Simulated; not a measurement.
# Cs2KMnF6: densities and their differences, part 2 of 3

Aim: see in Cs2KMnF6 how the density differs from that of free atoms, which states sit where, how charge passes between sublattices, how compression changes the bonding charge and how the functional moves the density. The geometry is as listed and is not relaxed.

DFT PBE, scalar-relativistic, plane waves, PAW. The steps go on from the part before.

### Step 7. The cell at 90 % of its volume

Fractional coordinates and the k mesh are kept.

File input.yaml:

```yaml
crystal:
  lattice:
    - [5.9145879701, 0.0, 0.0]
    - [0.0, 5.9145879701, 0.0]
    - [-2.957293985, -2.957293985, 4.3355300816]
  atoms:
    - { symbol: K, position: [0.5, 0.5, 0.0] }
    - { symbol: Cs, position: [0.75, 0.25, 0.5] }
    - { symbol: Cs, position: [0.25, 0.75, 0.5] }
    - { symbol: Mn, position: [0.0, 0.0, 0.0], spin: 3.09 }
    - { symbol: F, position: [0.218, 0.218, 0.436], spin: 0.08 }
    - { symbol: F, position: [0.782, 0.782, 0.564], spin: 0.08 }
    - { symbol: F, position: [0.21, 0.21, 0.0], spin: 0.03 }
    - { symbol: F, position: [0.79, 0.21, 0.0], spin: 0.03 }
    - { symbol: F, position: [0.79, 0.79, 0.0], spin: 0.03 }
    - { symbol: F, position: [0.21, 0.79, 0.0], spin: 0.03 }
magnetization:
  spin_polarized: true
basis:
  ecutwfc: 500
  fft_grid_basis: typed
kpoints:
  mp_grid: { grid: [6, 6, 6] }
hamiltonian:
  xc: pbe
  pseudopotentials: { kind: paw }
scf:
  occupations: { method: gaussian, width: 0.05 }
output:
  forces: true
  stress: true
  eigenvalues: true
  bader: true
  write_density: true
  volumetric_format: npy
  populations: true
  elf: true
```

Run with:

```console
dft run input.yaml --threads 2 --pin off --max-ram 4096MiB --backend cpu --events-out ev --progress --plain --runs-dir out
```

The log of the run:

```text
Warning: RAYON_NUM_THREADS=2 ignored (pool sized by the plan → 2); use --threads N
Engine: dft, aarch64-unknown-linux-gnu
Pseudopotentials: kind: paw
Pseudopotential: K, paw, valence charge 9, recommended cutoff 420 eV (normal), K.paw
Pseudopotential: Cs, paw, valence charge 9, recommended cutoff 420 eV (normal), Cs.paw
Pseudopotential: Mn, paw, valence charge 15, recommended cutoff 420 eV (normal), Mn.paw
Pseudopotential: F, paw, valence charge 7, recommended cutoff 420 eV (normal), F.paw
Functional definition: PBE
  parameter kappa = 0.804
  parameter beta = 0.06672455060314922
  exchange = pbe_x(kappa = kappa, mu = beta*pi^2/3)
  correlation = pbe_c(beta = beta)
Crystal: 10 atoms, lattice volume = 151.667 Å³
Basis set: ecut = 500 eV, 3791 PW (Γ), exchange–correlation on 90×90×90 points (8 copies of the dense FFT grid, shifted against one another)
Bands: 54, of which v1, the nominal top of the filled ones, is band 42 counted from 1 (41 counted from 0)
Symmetry: 16 space group operations
Space group: I4/mmm (ITA 139), of the structure as read, at distance tolerance 5.3e-5 Å
Magnetic group: BNS 139.531 (UNI 1191), of the structure as read, at distance tolerance 5.3e-5 Å
k-points: 30 of 216
Non-local potential: K, projectors of the file, l = 0: 3, l = 1: 2, l = 2: 2
Non-local potential: Cs, projectors of the file, l = 0: 3, l = 1: 2, l = 2: 2, l = 3: 2
Non-local potential: Mn, projectors of the file, l = 0: 3, l = 1: 2, l = 2: 3, l = 3: 1
Non-local potential: F, projectors of the file, l = 0: 2, l = 1: 2, l = 2: 1
PAW form: soft (Blöchl's): semilocal exchange-correlation on the pseudo side does not see the compensation charge
PAW one-centre angular grid: K, 110 points (default); XC on 64 Gauss nodes
PAW one-centre angular grid: Cs, 194 points (default); XC on 64 Gauss nodes
PAW one-centre angular grid: Mn, 590 points (default); XC on 64 Gauss nodes
PAW one-centre angular grid: F, 110 points (default); XC on 64 Gauss nodes
Initial density: superposition of atomic densities (chi_scale 0.1, normalization cell, long waves kept (reshape's long-wave potential 0.01 eV rms))
Starting moments: Σ|m| = 3.37 μB on 7 of 10 sites
Initial wavefunctions: pseudopotential atomic-orbital guess
Functional: x = pbe(κ = 0.804, μ = 0.2195149727645171), c = pbe(β = 0.06672455060314922)
SCF iter   1: F=—  HF=-21644.689829 eV  |F-HF|=—  |Δ(HF+E_count)|=         —  Δρ=1.05e-1 (↑9.02e-2 ↓1.05e-1)  dr2=4.55e1  dr2_m=9.37e-1  M=2.000 μB ∫|m|=2.262 μB  β_m=0.30  ethr=3.10e-3  ⟨swp⟩=7.0  Hψ=13677  notcnv=0  defer=32
Mixer restart at iter 1: flushing history
preconditioner: auto → Kerker (q_TF=auto, 2.472 Å⁻¹)  [metal: Δε(μ)=0.008 eV  Ē_g=13.943 eV  σ=0.050 eV  W_gap=0.09  n_scr=34 (ndim 8)  ℏωp=25.9 eV  f_vac=0.000  D(μ)=9.35/eV (n_scr^D=104)]
spin=Collinear: Kerker preconditioning applied to the charge; magnetization (m = ρ↑ − ρ↓) channel mixes plain (no charge-response kernel on spin).
SCF iter   2: F=—  HF=-21635.129220 eV  |F-HF|=—  |Δ(HF+E_count)|=         —  Δρ=4.87e-2 (↑3.91e-2 ↓4.87e-2)  dr2=1.08e1  dr2_m=6.07e-1  M=2.000 μB ∫|m|=2.191 μB  β_m=0.30  ethr=3.10e-3  ⟨swp⟩=4.3  Hψ=7589  notcnv=0  defer=221
Mixer restart at iter 2: flushing history
SCF iter   3: F=—  HF=-21634.107191 eV  |F-HF|=—  |Δ(HF+E_count)|=    1.02e0  Δρ=2.86e-2 (↑2.47e-2 ↓2.86e-2)  dr2=4.04e0  dr2_m=3.63e-1  M=2.000 μB ∫|m|=2.155 μB  β_m=0.50  ethr=3.10e-3  ⟨swp⟩=2.4  Hψ=5471  notcnv=0  defer=248
SCF iter   4: F=—  HF=-21635.957359 eV  |F-HF|=—  |Δ(HF+E_count)|=    1.85e0  Δρ=1.09e-2 (↑1.09e-2 ↓9.94e-3)  dr2=7.63e-1  dr2_m=3.74e-2  M=2.000 μB ∫|m|=2.111 μB  β_m=0.67  ethr=3.10e-3  ⟨swp⟩=2.9  Hψ=6760  notcnv=0  defer=246
SCF iter   5: F=—  HF=-21636.474269 eV  |F-HF|=—  |Δ(HF+E_count)|=   5.17e-1  Δρ=4.42e-3 (↑3.78e-3 ↓4.42e-3)  dr2=1.65e-1  dr2_m=5.41e-4  M=2.000 μB ∫|m|=2.091 μB  β_m=0.83  ethr=9.09e-4  ⟨swp⟩=2.8  Hψ=6446  notcnv=0  defer=248
SCF iter   6: F=—  HF=-21636.461339 eV  |F-HF|=—  |Δ(HF+E_count)|=   1.29e-2  Δρ=3.62e-3 (↑3.62e-3 ↓2.52e-3)  dr2=3.63e-2  dr2_m=5.40e-4  M=2.000 μB ∫|m|=2.093 μB  β_m=0.73  ethr=1.96e-4  ⟨swp⟩=3.0  Hψ=6638  notcnv=0  defer=248
SCF iter   7: F=—  HF=-21636.450820 eV  |F-HF|=—  |Δ(HF+E_count)|=   1.05e-2  Δρ=1.13e-3 (↑1.13e-3 ↓9.92e-4)  dr2=6.83e-3  dr2_m=2.11e-5  M=2.000 μB ∫|m|=2.092 μB  β_m=0.86  ethr=4.32e-5  ⟨swp⟩=3.0  Hψ=6686  notcnv=0  defer=249
SCF iter   8: F=—  HF=-21636.453638 eV  |F-HF|=—  |Δ(HF+E_count)|=   2.82e-3  Δρ=3.06e-4 (↑2.71e-4 ↓3.06e-4)  dr2=8.72e-4  dr2_m=1.21e-5  M=2.000 μB ∫|m|=2.092 μB  β_m=0.93  ethr=8.13e-6  ⟨swp⟩=2.0  Hψ=5930  notcnv=0  defer=250
[... 6 lines left out ...]
SCF 1 converged in 14 iterations: F = -21636.453597 eV  dr2 = 3.66e-8
Symmetry: 8 space group operations
k-points: 46 of 216
Initial density: read from a saved state, or passed on in memory by an earlier SCF of this step, an earlier step, the calling program or the single point that the run made first
Starting moments: Σ|m| = 3.37 μB on 7 of 10 sites; this step starts from the density that it was given
Initial wavefunctions: those read from a saved state, or passed on in memory by an earlier step or the calling program
[... 2 lines left out ...]
preconditioner: auto → Kerker (q_TF=auto, 2.472 Å⁻¹)  [metal: Δε(μ)=0.002 eV  Ē_g=15.429 eV  σ=0.050 eV  W_gap=0.02  n_scr=34 (ndim 8)  ℏωp=25.9 eV  f_vac=0.018  D(μ)=15.90/eV (n_scr^D=198)]
spin=Collinear: Kerker preconditioning applied to the charge; magnetization (m = ρ↑ − ρ↓) channel mixes plain (no charge-response kernel on spin).
[... 1 line left out ...]
preconditioner: auto → Resta (q_TF=auto, 2.472 Å⁻¹)  ε∞=3.8  [insulator: Δε(μ)=0.229 eV  Ē_g=15.437 eV  σ=0.050 eV  W_gap=1.00  n_scr=34 (ndim 8)  ℏωp=25.9 eV  f_vac=0.018  D(μ)=0.01/eV (n_scr^D=0)  ε∞_Penn≈3.8]
spin=Collinear: Resta preconditioning applied to the charge; magnetization (m = ρ↑ − ρ↓) channel mixes plain (no charge-response kernel on spin).
[... 4 lines left out ...]
SCF 2 converged in 6 iterations: F = -21636.516802 eV  dr2 = 1.37e-8
[... 2 lines left out ...]
preconditioner: auto → Resta (q_TF=auto, 2.472 Å⁻¹)  ε∞=3.8  [insulator: Δε(μ)=0.286 eV  Ē_g=15.442 eV  σ=0.050 eV  W_gap=1.00  n_scr=34 (ndim 8)  ℏωp=25.9 eV  f_vac=0.018  D(μ)=0.00/eV (n_scr^D=0)  ε∞_Penn≈3.8]
spin=Collinear: Resta preconditioning applied to the charge; magnetization (m = ρ↑ − ρ↓) channel mixes plain (no charge-response kernel on spin).
[... 1 line left out ...]
SCF 3 converged in 2 iterations: F = -21636.516802 eV  dr2 = 2.88e-9
[... 2 lines left out ...]
spin=Collinear: Resta preconditioning applied to the charge; magnetization (m = ρ↑ − ρ↓) channel mixes plain (no charge-response kernel on spin).
[... 4 lines left out ...]
SCF iter   6: F=-21636.534393 eV  HF=-21636.534393 eV  |F-HF|=2.32e-8  |Δ(HF+E_count)|=   1.34e-7  Δρ=2.87e-6 (↑2.77e-6 ↓2.87e-6)  dr2=2.60e-8  dr2_m=2.44e-10  M=4.000 μB ∫|m|=4.059 μB  ethr=1.19e-10  ⟨swp⟩=2.0  Hψ=13745  notcnv=0
this SCF's setup event announced max_iter 8: a cap that the engine derives, which gives way to 178 iterations because this look along open shells stands lower than the state that it set out from. From here on the SCF can send more iterations than it announced.
SCF iter   7: F=-21636.534393 eV  HF=-21636.534393 eV  |F-HF|=2.32e-8  |Δ(HF+E_count)|=  2.91e-11  Δρ=2.87e-6 (↑2.77e-6 ↓2.87e-6)  dr2=2.60e-8  dr2_m=2.45e-10  M=4.000 μB ∫|m|=4.059 μB  ethr=3.10e-11  ⟨swp⟩=1.5  Hψ=14337  notcnv=0
SCF 4 converged in 7 iterations: F = -21636.534393 eV  dr2 = 2.60e-8
iter 1 solved again at ethr=3.11e-11 eV; its pass at ethr=3.10e-3 eV (dr2=2.61e-8 eV) is discarded
SCF iter   1: F=—  HF=-21636.534393 eV  |F-HF|=—  |Δ(HF+E_count)|=         —  Δρ=2.86e-6 (↑2.76e-6 ↓2.86e-6)  dr2=2.60e-8  dr2_m=2.43e-10  M=4.000 μB ∫|m|=4.059 μB  β_m=0.30  ethr=3.11e-11  ⟨swp⟩=2.1  Hψ=15637  notcnv=0
preconditioner: auto → Resta (q_TF=auto, 2.472 Å⁻¹)  ε∞=3.8  [insulator: Δε(μ)=0.389 eV  Ē_g=15.529 eV  σ=0.050 eV  W_gap=1.00  n_scr=34 (ndim 8)  ℏωp=25.9 eV  f_vac=0.018  D(μ)=0.00/eV (n_scr^D=0)  ε∞_Penn≈3.8]
spin=Collinear: Resta preconditioning applied to the charge; magnetization (m = ρ↑ − ρ↓) channel mixes plain (no charge-response kernel on spin).
SCF iter   2: F=-21636.534393 eV  HF=-21636.534393 eV  |F-HF|=3.71e-9  |Δ(HF+E_count)|=   6.87e-9  Δρ=1.18e-6 (↑1.07e-6 ↓1.18e-6)  dr2=4.44e-9  dr2_m=9.88e-11  M=4.000 μB ∫|m|=4.059 μB  ethr=3.09e-11  ⟨swp⟩=5.6  Hψ=16795  notcnv=0
SCF 5 converged in 2 iterations: F = -21636.534393 eV  dr2 = 4.44e-9
iter 1 solved again at ethr=3.01e-11 eV; its pass at ethr=1.19e-6 eV (dr2=2.52e-8 eV) is discarded
SCF iter   1: F=—  HF=-21636.453597 eV  |F-HF|=—  |Δ(HF+E_count)|=         —  Δρ=2.98e-6 (↑2.91e-6 ↓2.98e-6)  dr2=3.67e-8  dr2_m=1.86e-11  M=2.000 μB ∫|m|=2.092 μB  ethr=3.01e-11  ⟨swp⟩=1.0  Hψ=52227  notcnv=0
spin=Collinear: Kerker preconditioning applied to the charge; magnetization (m = ρ↑ − ρ↓) channel mixes plain (no charge-response kernel on spin).
SCF iter   2: F=—  HF=-21636.481806 eV  |F-HF|=—  |Δ(HF+E_count)|=   2.82e-2  Δρ=2.08e-3 (↑2.08e-3 ↓1.45e-3)  dr2=9.17e-3  dr2_m=5.22e-4  M=2.000 μB ∫|m|=2.104 μB  ethr=1.19e-6  ⟨swp⟩=1.0  Hψ=25369  notcnv=0
SCF iter   3: F=—  HF=-21636.485013 eV  |F-HF|=—  |Δ(HF+E_count)|=   3.21e-3  Δρ=2.09e-4 (↑1.88e-4 ↓2.09e-4)  dr2=6.20e-5  dr2_m=5.45e-6  M=2.000 μB ∫|m|=2.115 μB  ethr=1.19e-6  ⟨swp⟩=1.0  Hψ=14446  notcnv=0
SCF iter   4: F=—  HF=-21636.484999 eV  |F-HF|=—  |Δ(HF+E_count)|=   1.50e-5  Δρ=9.35e-6 (↑7.88e-6 ↓9.35e-6)  dr2=1.28e-7  dr2_m=2.04e-8  M=2.000 μB ∫|m|=2.116 μB  ethr=9.35e-8  ⟨swp⟩=1.0  Hψ=10304  notcnv=0
an SCF from an earlier converged SCF that another search, or another magnetic order, replaced, along what its orbitals showed of its open shells (or to have them read), with 8 of the crystal's symmetry operations given up (46 k-points in place of 30), reached no lower state that the run goes on to. This is no proof of a minimum
SCF converged after 2 iterations
Magnetization: 4.0000 μB (44.0000 up, 40.0000 down)
Absolute magnetization: 4.0626 μB (∫|ρ↑−ρ↓|, with the PAW one-centre terms)
Spin contamination: 0.0112 ħ² per cell (⟨S²⟩ above its minimum at these occupations)
Per-site moments (μB) at R_I (Å): [(0.00532700299744654, 1.0006021788335144), (0.0031162835839185265, 1.2252416259205043), (0.0031162835839183547, 1.2252416259205043), (2.9916967202198586, 0.7245739915690967), (0.08682576324485429, 0.7797450851757599), (0.08682576324485423, 0.7797450851757602), (0.03939333365927615, 0.7245739915690967), (0.039393333659276455, 0.7245739915690967), (0.03939333365927606, 0.7245739915690967), (0.03939333365927642, 0.7245739915690967)]
Free energy (F): -21636.534393 eV
Harris-Foulkes:  -21636.534393 eV  (|F-HF|=3.71e-9)
Internal energy: -21636.534393 eV  (E = F + TS)
E sigma→0 (E₀):  -21636.534393 eV
Fermi energy:    10.121127 eV
--- Per-component energies (eV) ---
  E_band       = -533.349113
  E_kinetic    = 2101.566069
  E_local      = -8097.973520  (includes V_loc(G=0)·N_el)
  E_nonlocal   = 764.159723
  E_hartree    = 3326.498389
  E_xc         = -1084.983828
  E_vxc        = -1188.804448  (∫ρ·V_xc dr)
  E_paw        = -13420.870940  (= ΣΔE_a)
  E_vpaw       = -765.305473  (= ΣTr[D̂ρ^β])
  E_aug_tail   = 0.006179  (compensation charges beyond the density's cutoff)
  E_ewald      = -5224.936466
  E_smearing   = -0.000000  (= −TS)
  E_closure    = -0.000000  (closes the sum)
  Σ components = -21636.534393   (vs F -21636.534393, Δ=0.00e0)
--- Forces (eV/Å), atoms counted from 1 ---
  atom   1  K     -0.00000000    -0.00000000     0.00000000
  atom   2  Cs    -0.00000000    -0.00000000    -0.00000178
  atom   3  Cs     0.00000000     0.00000000     0.00000178
  atom   4  Mn     0.00000000     0.00000000     0.00000000
  atom   5  F      0.00000000     0.00000000     2.74584406
  atom   6  F     -0.00000000    -0.00000000    -2.74584406
  atom   7  F      2.05995160     2.05994629    -0.00000000
  atom   8  F     -2.05995160     2.05994629    -0.00000000
  atom   9  F     -2.05995160    -2.05994629     0.00000000
  atom  10  F      2.05995160    -2.05994629     0.00000000
  max |Σ_I F_I| component: 1.33e-15 eV/Å
--- Stress (GPa, compression-positive) ---
       22.007580      -0.000000      -0.000000
       -0.000000      22.007564      -0.000000
       -0.000000      -0.000000      21.719081
  P = ⅓ Tr σ = 21.9114 GPa (219.114 kbar)
--- Band table (eV; the first three rows and the last of 92) ---
  k-point 0 ↑: bands = ["-72.9867", "-41.9842", "-41.9842", "-41.3745", "-20.7486", "-16.1952", "-15.6340", "-15.5699", "-15.5699", "-14.7824", "-14.6796", "-12.3723", "-12.3590", "-4.4161", "-4.4161", "-4.3399", "-0.7021", "-0.5958", "-0.5957", "0.2166", "0.4216", "0.4216", "0.9402", "0.9485", "2.0897", "2.5421", "2.8036", "2.8036", "2.9998", "2.9998", "3.1929", "3.3904", "3.6280", "3.6280", "4.1644", "4.3248", "4.4957", "4.4957", "4.6188", "4.6188", "7.0758", "7.4087", "7.4087", "9.7680", "10.3968", "12.8628", "12.9911", "13.1710", "14.2577", "14.2577", "14.4667", "15.2362", "15.2362", "15.4300"]
  k-point 1 ↑: bands = ["-72.9867", "-41.9842", "-41.9842", "-41.3745", "-20.7477", "-16.1841", "-15.6333", "-15.5719", "-15.5719", "-14.7990", "-14.6709", "-12.3859", "-12.3681", "-4.4150", "-4.4150", "-4.3404", "-0.4716", "-0.4682", "-0.4682", "0.1991", "0.4596", "0.4596", "0.9408", "0.9999", "2.2908", "2.3566", "2.6698", "2.6698", "2.8396", "2.8396", "2.9721", "3.3524", "3.6082", "3.6082", "4.0739", "4.1624", "4.5431", "4.5431", "4.6144", "4.6144", "7.0236", "7.4073", "7.4073", "9.8425", "10.4058", "13.1651", "13.3418", "13.5755", "14.4081", "14.4081", "14.4359", "15.2278", "15.5152", "15.5152"]
  k-point 2 ↑: bands = ["-72.9867", "-41.9842", "-41.9842", "-41.3745", "-20.7461", "-16.1589", "-15.6319", "-15.5759", "-15.5759", "-14.7982", "-14.6926", "-12.4128", "-12.3858", "-4.4123", "-4.4123", "-4.3176", "-0.1603", "-0.1603", "0.1546", "0.1902", "0.5282", "0.5282", "0.9421", "1.1057", "1.8139", "2.3427", "2.3427", "2.3549", "2.5610", "2.5610", "2.6080", "3.2782", "3.5751", "3.5751", "3.9416", "4.1583", "4.5452", "4.5452", "4.6661", "4.6661", "6.9175", "7.4038", "7.4038", "9.7866", "10.4212", "13.5478", "13.9167", "14.4211", "14.5771", "14.7607", "14.7607", "15.2169", "16.0878", "16.0879"]
  k-point 45 ↓: bands = ["-68.9513", "-38.3466", "-38.3466", "-36.8936", "-20.7370", "-16.0397", "-15.5296", "-15.4991", "-15.4819", "-14.6007", "-14.4837", "-12.4385", "-12.4277", "-4.3922", "-4.3767", "-4.3180", "0.0719", "0.1671", "0.3349", "0.3455", "0.5973", "0.9583", "1.3343", "1.4194", "2.2804", "2.2912", "2.5070", "2.6680", "2.6700", "2.7272", "3.0338", "3.6763", "3.6804", "3.9190", "4.0420", "4.0788", "4.1306", "4.3985", "4.4727", "4.5842", "10.6345", "10.7398", "10.8441", "12.1444", "12.9986", "14.2483", "14.3762", "14.6577", "14.6945", "15.0660", "15.4073", "15.6288", "16.0417", "16.3106"]
--- Löwdin populations: 10 sites ---
  site symbol       q [e]    m [muB]
     0      K      8.2366     0.0037
     1     Cs      8.0601     0.0038
     2     Cs      8.0601     0.0038
     3     Mn     13.5475     3.4800
     4      F      7.6944     0.1137
     5      F      7.6944     0.1137
     6      F      7.5845     0.0600
     7      F      7.5845     0.0600
     8      F      7.5845     0.0600
     9      F      7.5845     0.0600
  spilling = 0.004391 (of n_electrons = 84.000000)
--- Bader charges: 10 sites ---
  site symbol  charge [e]  shift [e]    m [muB]
     0      K      0.8536     0.0002     0.0133
     1     Cs      0.8985     0.0000     0.0089
     2     Cs      0.8985     0.0000     0.0089
     3     Mn      1.9257     0.0142     3.4819
     4      F     -0.8067     0.0013     0.1114
     5      F     -0.8067     0.0013     0.1114
     6      F     -0.7408     0.0028     0.0660
     7      F     -0.7408     0.0028     0.0660
     8      F     -0.7408     0.0028     0.0660
     9      F     -0.7408     0.0028     0.0660
  estimated error of the sums over rays = 3.5e-4 e
```

It took 19 min on 2 threads of Arm Neoverse N1, shared host; peak memory 2.4 GiB.

Deformation density at this volume.

Deformation density in a lattice plane of the grid's cell (edges 5.91 and 5.91 Å, at 0.000 of the third edge), which holds K and Mn and F.

Values in e/Å³, 12 rows by 12 columns:
```
 0.08 -0.23  0.09  0.05  0.00 -0.02 -0.02 -0.02  0.00  0.05  0.09 -0.23
-0.04  0.09  0.01  0.21  0.07 -0.01 -0.02 -0.01  0.07  0.21  0.01  0.09
-0.03  0.05  0.21  0.04  0.06 -0.01 -0.02 -0.01  0.06  0.04  0.21  0.05
-0.02  0.00  0.07  0.06  0.01 -0.01 -0.01 -0.01  0.01  0.06  0.07  0.00
-0.02 -0.02 -0.01 -0.01 -0.01  0.00  0.00  0.00 -0.01 -0.01 -0.01 -0.02
-0.02 -0.02 -0.02 -0.02 -0.01  0.00 -0.03  0.00 -0.01 -0.02 -0.02 -0.02
-0.02 -0.02 -0.01 -0.01 -0.01  0.00  0.00  0.00 -0.01 -0.01 -0.01 -0.02
-0.02  0.00  0.07  0.06  0.01 -0.01 -0.01 -0.01  0.01  0.06  0.07  0.00
-0.03  0.05  0.21  0.04  0.06 -0.01 -0.02 -0.01  0.06  0.04  0.21  0.05
-0.04  0.09  0.01  0.21  0.07 -0.01 -0.02 -0.01  0.07  0.21  0.01  0.09
 0.08 -0.23  0.09  0.05  0.00 -0.02 -0.02 -0.02  0.00  0.05  0.09 -0.23
 0.01  0.08 -0.04 -0.03 -0.02 -0.02 -0.02 -0.02 -0.02 -0.03 -0.04  0.08
```
Columns run along the first of these edges and rows up along the second, over one cell in 12 and 12 even steps from the bottom left corner. Atoms in the plane (fractional): K at (0.50, 0.50), Mn at (0.00, 0.00), F at (0.21, 0.21), F at (0.79, 0.21), F at (0.79, 0.79), F at (0.21, 0.79).

> Where does charge go when the atoms form this crystal?

- F–Mn (1.76 Å): Δρ is +0.02 e/Å³ at the midpoint, with little build-up between the atoms.
- F–K (2.43 Å): Δρ is −0.007 e/Å³ at the midpoint: little charge gathers at the midpoint.
- Cs–F (2.97 Å): Δρ is −0.01 e/Å³ at the midpoint, so little bond charge builds up halfway.
- Outside the cores the largest gain is 0.2 e/Å³, at the edge of the F core regions, and the largest loss 0.07 e/Å³, at the edge of the Mn core regions.
- In all about 0.20 e an atom is rearranged against the free atoms.
- Bader charges: K +0.85, Cs +0.90, Mn +1.93 and F −0.81 to −0.74 e.

> Does the calculation give a gap?

It is gapped, with a Kohn–Sham gap of 0.39 eV on the k-point mesh.

(Part 2 of 3 ends here.)
